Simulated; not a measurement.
# ZrAu: a line through an energy map

One line of a two-coordinate grid on ZrAu (P4/mmm, No. 123; 2 atoms in the cell): lattice constant c is varied, at lattice constant a (and b) = 2.870 Å.

Method: DFT LDA, scalar-relativistic, plane waves, PAW.

18 further runs of the same task are left out: 1 that didn't finish, 17 set aside as unsound or not needed.

## (1) The structure to begin with

It takes space group P4/mmm (No. 123, tetragonal). Conventional cell: a = 3.021 Å, b = 3.021 Å, c = 4.040 Å, α = 90.00°, β = 90.00°, γ = 90.00°. Zr (site symmetry 4/mmm) is surrounded by 8 Au at 2.94 Å and 4 Zr at 3.02 Å. Au (site symmetry 4/mmm) is surrounded by 8 Zr at 2.94 Å and 4 Au at 3.02 Å.

As a file:

```cif
data_structure
_symmetry_space_group_name_H-M 'P4/mmm'
_symmetry_Int_Tables_number 123
_cell_length_a 3.0207
_cell_length_b 3.0207
_cell_length_c 4.0405
_cell_angle_alpha 90.000
_cell_angle_beta 90.000
_cell_angle_gamma 90.000
_cell_volume 36.87
loop_
_atom_site_label
_atom_site_type_symbol
_atom_site_symmetry_multiplicity
_atom_site_Wyckoff_symbol
_atom_site_fract_x
_atom_site_fract_y
_atom_site_fract_z
_atom_site_occupancy
Zr1 Zr 1 a 0.00000 0.00000 0.00000 1
Au1 Au 1 d 0.50000 0.50000 0.50000 1
```

It goes back to an entry of the Materials Project, which need not be the stable form.

It is the result of an earlier relaxation at this level (volume 18.43 Å³/atom; gap on the mesh: none (metal)).

## (2) The scan

The energy is mapped over the lattice constants a and c of the conventional cell.

First coordinate, lattice constant a (and b): 7 values from 2.870 to 3.172 Å. Second coordinate, lattice constant c: 7 values from 3.717 to 4.364 Å.

Nothing else is relaxed (symmetry fixes all fractional coordinates). Energies count from the relaxed crystal. Points are written as (first, second).

## (3) Point (2.870 Å, 3.717 Å)

input.yaml

```yaml
crystal:
  lattice:
    - [2.8697, 0.0, 0.0]
    - [0.0, 2.8697, 0.0]
    - [0.0, 0.0, 3.7173]
  atoms:
    - { symbol: Zr, position: [0.0, 0.0, 0.0] }
    - { symbol: Au, position: [0.5, 0.5, 0.5] }
basis:
  ecutwfc: 420
kpoints:
  mp_grid: { grid: [14, 14, 12] }
hamiltonian:
  xc: lda
  pseudopotentials: { kind: paw }
scf:
  occupations: { method: gaussian, width: 0.15 }
output:
  forces: true
  stress: true
  eigenvalues: true
```

Started as:

```
$ dft run input.yaml --threads 1 --pin off --max-ram 2048MiB --backend cpu --events-out ev --progress --plain --runs-dir out
```

The program printed, shortened:

```text
Warning: RAYON_NUM_THREADS=1 ignored (pool sized by the plan → 1); use --threads N
[...]
Pseudopotentials: kind: paw
Pseudopotential: Zr, paw, valence charge 12, recommended cutoff 420 eV (normal), Zr.paw
Pseudopotential: Au, paw, valence charge 19, recommended cutoff 420 eV (normal), Au.paw
Functional definition: SPW92
[...]
Crystal: 2 atoms, lattice volume = 30.613 Å³
Basis set: ecut = 420 eV, 609 PW (Γ)
Bands: 20, of which v1, the nominal top of the filled ones, is band 16 counted from 1 (15 counted from 0)
Symmetry: 16 space group operations
Space group: P4/mmm (ITA 123), of the structure as read, at distance tolerance 3.1e-5 Å
k-points: 252 of 2352
[...]
SCF iter   1: F=—  HF=-16942.791379 eV  |F-HF|=—  |Δ(HF+E_count)|=         —  Δρ=7.03e-3  dr2=4.69e-3  ethr=1.77e-3  ⟨swp⟩=4.1  Hψ=19352  notcnv=0
[...]
SCF iter   6: F=-16942.790934 eV  HF=-16942.790934 eV  |F-HF|=5.86e-10  |Δ(HF+E_count)|=  2.62e-10  Δρ=3.10e-6  dr2=1.76e-9  ethr=8.09e-11  ⟨swp⟩=2.4  Hψ=17551  notcnv=0
[...]
SCF converged after 6 iterations
Free energy (F): -16942.790934 eV
[...]
E sigma→0 (E₀):  -16942.782409 eV
Entropy (-TS):   -0.017051 eV (-8.525 meV/atom)
Fermi energy:    23.144592 eV
[...]
--- Forces (eV/Å), atoms counted from 1 ---
  atom   1  Zr    -0.00000000    -0.00000000     0.00000000
  atom   2  Au     0.00000000    -0.00000000     0.00000000
[...]
--- Stress (GPa, compression-positive) ---
       42.475866       0.000000       0.000000
        0.000000      42.475866       0.000000
        0.000000       0.000000      53.976871
  P = ⅓ Tr σ = 46.3095 GPa (463.095 kbar)
--- Band table (eV; the first three rows and the last of 252) ---
  k-point 0: bands = ["-84.0145", "-35.3796", "-35.2688", "-35.2688", "-25.2358", "-3.4959", "-2.6960", "-2.6960", "13.3095", "15.1649", "15.3068", "17.6612", "17.6612", "18.7897", "22.2790", "23.8628", "26.9345", "28.2377", "28.2377", "29.0190"]
[...]
```

Wall time 12 s (1 thread of Arm Neoverse N1, shared host); peak memory 0.4 GiB.

On the map this point reads 392 meV/atom.

## (4) Point (2.870 Å, 3.825 Å)

input.yaml: that of step 3 with these lines changed.

```diff
@@ -4,3 +4,3 @@
     - [0.0, 2.8697, 0.0]
-    - [0.0, 0.0, 3.7173]
+    - [0.0, 0.0, 3.825]
   atoms:
```

Started as:

```
$ dft run input.yaml --threads 1 --pin off --max-ram 2048MiB --backend cpu --events-out ev --progress --plain --runs-dir out
```

The program printed, shortened:

```text
Warning: RAYON_NUM_THREADS=1 ignored (pool sized by the plan → 1); use --threads N
[...]
[... 4 set-up lines as earlier in the session ...]
[...]
Crystal: 2 atoms, lattice volume = 31.500 Å³
Basis set: ecut = 420 eV, 617 PW (Γ)
Bands: 20, of which v1, the nominal top of the filled ones, is band 16 counted from 1 (15 counted from 0)
[... 1 set-up line as earlier in the session ...]
Space group: P4/mmm (ITA 123), of the structure as read, at distance tolerance 3.2e-5 Å
k-points: 252 of 2352
[...]
SCF iter   1: F=—  HF=-16943.052263 eV  |F-HF|=—  |Δ(HF+E_count)|=         —  Δρ=6.77e-3  dr2=4.34e-3  ethr=1.77e-3  ⟨swp⟩=4.1  Hψ=19305  notcnv=0
[...]
SCF iter   6: F=-16943.051988 eV  HF=-16943.051988 eV  |F-HF|=1.37e-9  |Δ(HF+E_count)|=   1.10e-9  Δρ=4.28e-6  dr2=3.55e-9  ethr=1.36e-10  ⟨swp⟩=2.4  Hψ=17524  notcnv=0
[...]
SCF converged after 6 iterations
Free energy (F): -16943.051988 eV
[...]
E sigma→0 (E₀):  -16943.043106 eV
Entropy (-TS):   -0.017764 eV (-8.882 meV/atom)
Fermi energy:    22.354822 eV
[...]
--- Forces (eV/Å), atoms counted from 1 ---
  atom   1  Zr    -0.00000000     0.00000000     0.00000000
  atom   2  Au     0.00000000     0.00000000     0.00000000
[...]
--- Stress (GPa, compression-positive) ---
       33.675588       0.000000       0.000000
        0.000000      33.675588       0.000000
        0.000000       0.000000      40.569511
  P = ⅓ Tr σ = 35.9736 GPa (359.736 kbar)
--- Band table (eV; the first three rows and the last of 252) ---
  k-point 0: bands = ["-84.6568", "-36.0173", "-35.8997", "-35.8997", "-26.0545", "-4.3106", "-3.4972", "-3.4972", "12.7086", "14.6535", "14.8038", "17.0931", "17.0931", "18.2351", "21.3997", "22.9052", "25.6571", "27.3378", "27.3378", "28.2180"]
[...]
```

Run time: 12 s. Hardware: 1 thread of Arm Neoverse N1, shared host; peak memory 0.4 GiB.

Energy on the map's scale: 262 meV/atom.

## (5) Grid point (2.870 Å, 3.933 Å)

input.yaml: that of step 4 with these lines changed.

```diff
@@ -4,3 +4,3 @@
     - [0.0, 2.8697, 0.0]
-    - [0.0, 0.0, 3.825]
+    - [0.0, 0.0, 3.9327]
   atoms:
```

Started as:

```
$ dft run input.yaml --threads 1 --pin off --max-ram 2048MiB --backend cpu --events-out ev --progress --plain --runs-dir out
```

The program printed, shortened:

```text
Warning: RAYON_NUM_THREADS=1 ignored (pool sized by the plan → 1); use --threads N
[...]
[... 4 set-up lines as earlier in the session ...]
[...]
Crystal: 2 atoms, lattice volume = 32.386 Å³
Basis set: ecut = 420 eV, 633 PW (Γ)
Bands: 20, of which v1, the nominal top of the filled ones, is band 16 counted from 1 (15 counted from 0)
[... 2 set-up lines as earlier in the session ...]
k-points: 252 of 2352
[...]
SCF iter   1: F=—  HF=-16943.243416 eV  |F-HF|=—  |Δ(HF+E_count)|=         —  Δρ=6.72e-3  dr2=4.80e-3  ethr=1.77e-3  ⟨swp⟩=4.1  Hψ=19242  notcnv=0
[...]
SCF iter   6: F=-16943.243131 eV  HF=-16943.243131 eV  |F-HF|=5.53e-10  |Δ(HF+E_count)|=   4.95e-9  Δρ=1.63e-6  dr2=9.07e-10  ethr=6.29e-11  ⟨swp⟩=2.3  Hψ=16806  notcnv=0
[...]
SCF converged after 6 iterations
Free energy (F): -16943.243131 eV
[...]
E sigma→0 (E₀):  -16943.233045 eV
Entropy (-TS):   -0.020171 eV (-10.086 meV/atom)
Fermi energy:    21.620340 eV
[...]
--- Forces (eV/Å), atoms counted from 1 ---
  atom   1  Zr    -0.00000000     0.00000000     0.00000000
  atom   2  Au     0.00000000    -0.00000000    -0.00000000
[...]
--- Stress (GPa, compression-positive) ---
       26.064734      -0.000000       0.000000
       -0.000000      26.064734      -0.000000
        0.000000      -0.000000      28.800299
  P = ⅓ Tr σ = 26.9766 GPa (269.766 kbar)
--- Band table (eV; the first three rows and the last of 252) ---
  k-point 0: bands = ["-85.2699", "-36.6244", "-36.5033", "-36.5033", "-26.8284", "-5.0779", "-4.2553", "-4.2553", "12.1460", "14.1573", "14.3206", "16.5578", "16.5578", "17.6978", "20.5776", "21.9775", "24.4653", "26.4884", "26.4884", "27.4657"]
[...]
```

It took 12 s on 1 thread of Arm Neoverse N1, shared host; peak memory 0.4 GiB.

That is 166 meV/atom from the zero.

## (6) The run at (2.870 Å, 4.040 Å)

input.yaml: that of step 5 with these lines changed.

```diff
@@ -4,3 +4,3 @@
     - [0.0, 2.8697, 0.0]
-    - [0.0, 0.0, 3.9327]
+    - [0.0, 0.0, 4.0404902125]
   atoms:
```

Started as:

```
$ dft run input.yaml --threads 1 --pin off --max-ram 2048MiB --backend cpu --events-out ev --progress --plain --runs-dir out
```

The program printed, shortened:

```text
[...]
SCF converged after 6 iterations
Free energy (F): -16943.374735 eV
[...]
E sigma→0 (E₀):  -16943.363314 eV
Entropy (-TS):   -0.022843 eV (-11.421 meV/atom)
Fermi energy:    20.922459 eV
[...]
--- Forces (eV/Å), atoms counted from 1 ---
  atom   1  Zr    -0.00000000    -0.00000000     0.00000000
  atom   2  Au     0.00000000     0.00000000     0.00000000
[...]
--- Stress (GPa, compression-positive) ---
       19.234551       0.000000       0.000000
        0.000000      19.234551       0.000000
        0.000000       0.000000      19.046679
  P = ⅓ Tr σ = 19.1719 GPa (191.719 kbar)
--- Band table (eV; the first three rows and the last of 252) ---
  k-point 0: bands = ["-85.8568", "-37.2005", "-37.0844", "-37.0844", "-27.5603", "-5.7987", "-4.9741", "-4.9741", "11.6155", "13.6707", "13.8583", "16.0512", "16.0512", "17.1735", "19.8067", "21.0855", "23.3532", "25.6869", "25.6869", "26.7567"]
[...]
```

It took 11 s on 1 thread of Arm Neoverse N1, shared host; peak memory 0.41 GiB.

On the map this point reads 101 meV/atom.

## (7) Point (2.870 Å, 4.148 Å)

input.yaml: that of step 6 with these lines changed.

```diff
@@ -4,3 +4,3 @@
     - [0.0, 2.8697, 0.0]
-    - [0.0, 0.0, 4.0404902125]
+    - [0.0, 0.0, 4.1482]
   atoms:
```

Started as:

```
$ dft run input.yaml --threads 1 --pin off --max-ram 2048MiB --backend cpu --events-out ev --progress --plain --runs-dir out
```

The program printed, shortened:

```text
[...]
SCF converged after 6 iterations
Free energy (F): -16943.456942 eV
[...]
E sigma→0 (E₀):  -16943.445838 eV
Entropy (-TS):   -0.022208 eV (-11.104 meV/atom)
Fermi energy:    20.258917 eV
[...]
--- Forces (eV/Å), atoms counted from 1 ---
  atom   1  Zr    -0.00000000     0.00000000     0.00000000
  atom   2  Au     0.00000000    -0.00000000    -0.00000000
[...]
--- Stress (GPa, compression-positive) ---
       13.246210      -0.000000       0.000000
       -0.000000      13.246210      -0.000000
        0.000000      -0.000000      10.810940
  P = ⅓ Tr σ = 12.4345 GPa (124.345 kbar)
--- Band table (eV; the first three rows and the last of 252) ---
  k-point 0: bands = ["-86.4149", "-37.7460", "-37.6392", "-37.6392", "-28.2544", "-6.4792", "-5.6574", "-5.6574", "11.1164", "13.1974", "13.4152", "15.5718", "15.5718", "16.6666", "19.0830", "20.2317", "22.3165", "24.9297", "24.9297", "26.0863"]
[...]
```

It took 12 s on 1 thread of Arm Neoverse N1, shared host; peak memory 0.41 GiB.

Energy on the map's scale: 59 meV/atom.

## (8) The run at (2.870 Å, 4.256 Å)

input.yaml: that of step 7 with these lines changed.

```diff
@@ -4,3 +4,3 @@
     - [0.0, 2.8697, 0.0]
-    - [0.0, 0.0, 4.1482]
+    - [0.0, 0.0, 4.256]
   atoms:
```

Started as:

```
$ dft run input.yaml --threads 1 --pin off --max-ram 2048MiB --backend cpu --events-out ev --progress --plain --runs-dir out
```

The program printed, shortened:

```text
Warning: RAYON_NUM_THREADS=1 ignored (pool sized by the plan → 1); use --threads N
[...]
[... 4 set-up lines as earlier in the session ...]
[...]
Crystal: 2 atoms, lattice volume = 35.049 Å³
Basis set: ecut = 420 eV, 675 PW (Γ)
Bands: 20, of which v1, the nominal top of the filled ones, is band 16 counted from 1 (15 counted from 0)
[... 1 set-up line as earlier in the session ...]
Space group: P4/mmm (ITA 123), of the structure as read, at distance tolerance 3.3e-5 Å
k-points: 252 of 2352
[...]
SCF iter   1: F=—  HF=-16943.497685 eV  |F-HF|=—  |Δ(HF+E_count)|=         —  Δρ=7.75e-3  dr2=1.31e-2  ethr=1.77e-3  ⟨swp⟩=4.0  Hψ=19257  notcnv=0
[...]
SCF iter   6: F=-16943.495641 eV  HF=-16943.495641 eV  |F-HF|=5.48e-9  |Δ(HF+E_count)|=   1.08e-7  Δρ=6.43e-6  dr2=1.38e-8  ethr=3.23e-10  ⟨swp⟩=4.8  Hψ=18246  notcnv=0
[...]
SCF converged after 6 iterations
Free energy (F): -16943.495641 eV
[...]
E sigma→0 (E₀):  -16943.485807 eV
Entropy (-TS):   -0.019669 eV (-9.834 meV/atom)
Fermi energy:    19.631742 eV
[...]
--- Forces (eV/Å), atoms counted from 1 ---
  atom   1  Zr    -0.00000000    -0.00000000     0.00000000
  atom   2  Au     0.00000000    -0.00000000     0.00000000
[...]
--- Stress (GPa, compression-positive) ---
        8.390558       0.000000       0.000000
        0.000000       8.390558       0.000000
        0.000000       0.000000       3.243129
  P = ⅓ Tr σ = 6.6747 GPa (66.747 kbar)
--- Band table (eV; the first three rows and the last of 252) ---
  k-point 0: bands = ["-86.9401", "-38.2625", "-38.1609", "-38.1609", "-28.9199", "-7.1318", "-6.3126", "-6.3126", "10.6495", "12.7456", "12.9880", "15.1191", "15.1191", "16.1852", "18.3982", "19.4117", "21.3465", "24.2087", "24.2087", "25.4458"]
[...]
```

It took 13 s on 1 thread of Arm Neoverse N1, shared host; peak memory 0.41 GiB.

Energy on the map's scale: 40 meV/atom.

## (9) The run at (2.870 Å, 4.364 Å)

input.yaml: that of step 8 with these lines changed.

```diff
@@ -4,3 +4,3 @@
     - [0.0, 2.8697, 0.0]
-    - [0.0, 0.0, 4.256]
+    - [0.0, 0.0, 4.3637]
   atoms:
```

Started as:

```
$ dft run input.yaml --threads 1 --pin off --max-ram 2048MiB --backend cpu --events-out ev --progress --plain --runs-dir out
```

The program printed, shortened:

```text
[...]
SCF converged after 6 iterations
Free energy (F): -16943.494137 eV
[...]
E sigma→0 (E₀):  -16943.485051 eV
Entropy (-TS):   -0.018171 eV (-9.085 meV/atom)
Fermi energy:    19.037872 eV
[...]
--- Forces (eV/Å), atoms counted from 1 ---
  atom   1  Zr    -0.00000000     0.00000000     0.00000000
  atom   2  Au     0.00000000    -0.00000000    -0.00000000
[...]
--- Stress (GPa, compression-positive) ---
        4.578573      -0.000000       0.000000
       -0.000000       4.578573      -0.000000
        0.000000      -0.000000      -3.640985
  P = ⅓ Tr σ = 1.8387 GPa (18.387 kbar)
--- Band table (eV; the first three rows and the last of 252) ---
  k-point 0: bands = ["-87.4316", "-38.7490", "-38.6487", "-38.6487", "-29.5587", "-7.7590", "-6.9413", "-6.9413", "10.2133", "12.3167", "12.5772", "14.6925", "14.6925", "15.7310", "17.7492", "18.6271", "20.4398", "23.5218", "23.5218", "24.8329"]
[...]
```

Run time: 13 s. Hardware: 1 thread of Arm Neoverse N1, shared host; peak memory 0.42 GiB.

That is 41 meV/atom from the zero.

## (10) The line in numbers

| lattice constant c (Å) | step | energy (meV/atom) | slope (meV/atom per Å) | pressure (GPa) |
| --- | --- | --- | --- | --- |
| 3.717 | 3 | 392 | −1387 | 46.3 |
| 3.825 | 4 | 262 | −1043 | 36.0 |
| 3.933 | 5 | 166 | −740 | 27.0 |
| 4.040 | 6 | 101 | −490 | 19.2 |
| 4.148 | 7 | 59 | −278 | 12.4 |
| 4.256 | 8 | 40 | −83 | 6.7 |
| 4.364 | 9 | 41 | 94 | 1.8 |

Energies count from the relaxed crystal. Slopes come from the forces (and the stress, where the cell changes), not from differences of energies.

**Reading.** Along the line the energy is lowest at 4.256 Å, 40 meV/atom from the zero. Energies and slopes round the minimum, fitted together, put the minimum at 4.3050 Å, with a curvature of about 1700 meV/atom per Å². The highest point computed, at 3.717 Å, lies 352 meV/atom above the lowest. This is one cut through a surface in two coordinates; the map's lowest point lies off it. The runs treat Au without spin-orbit coupling.
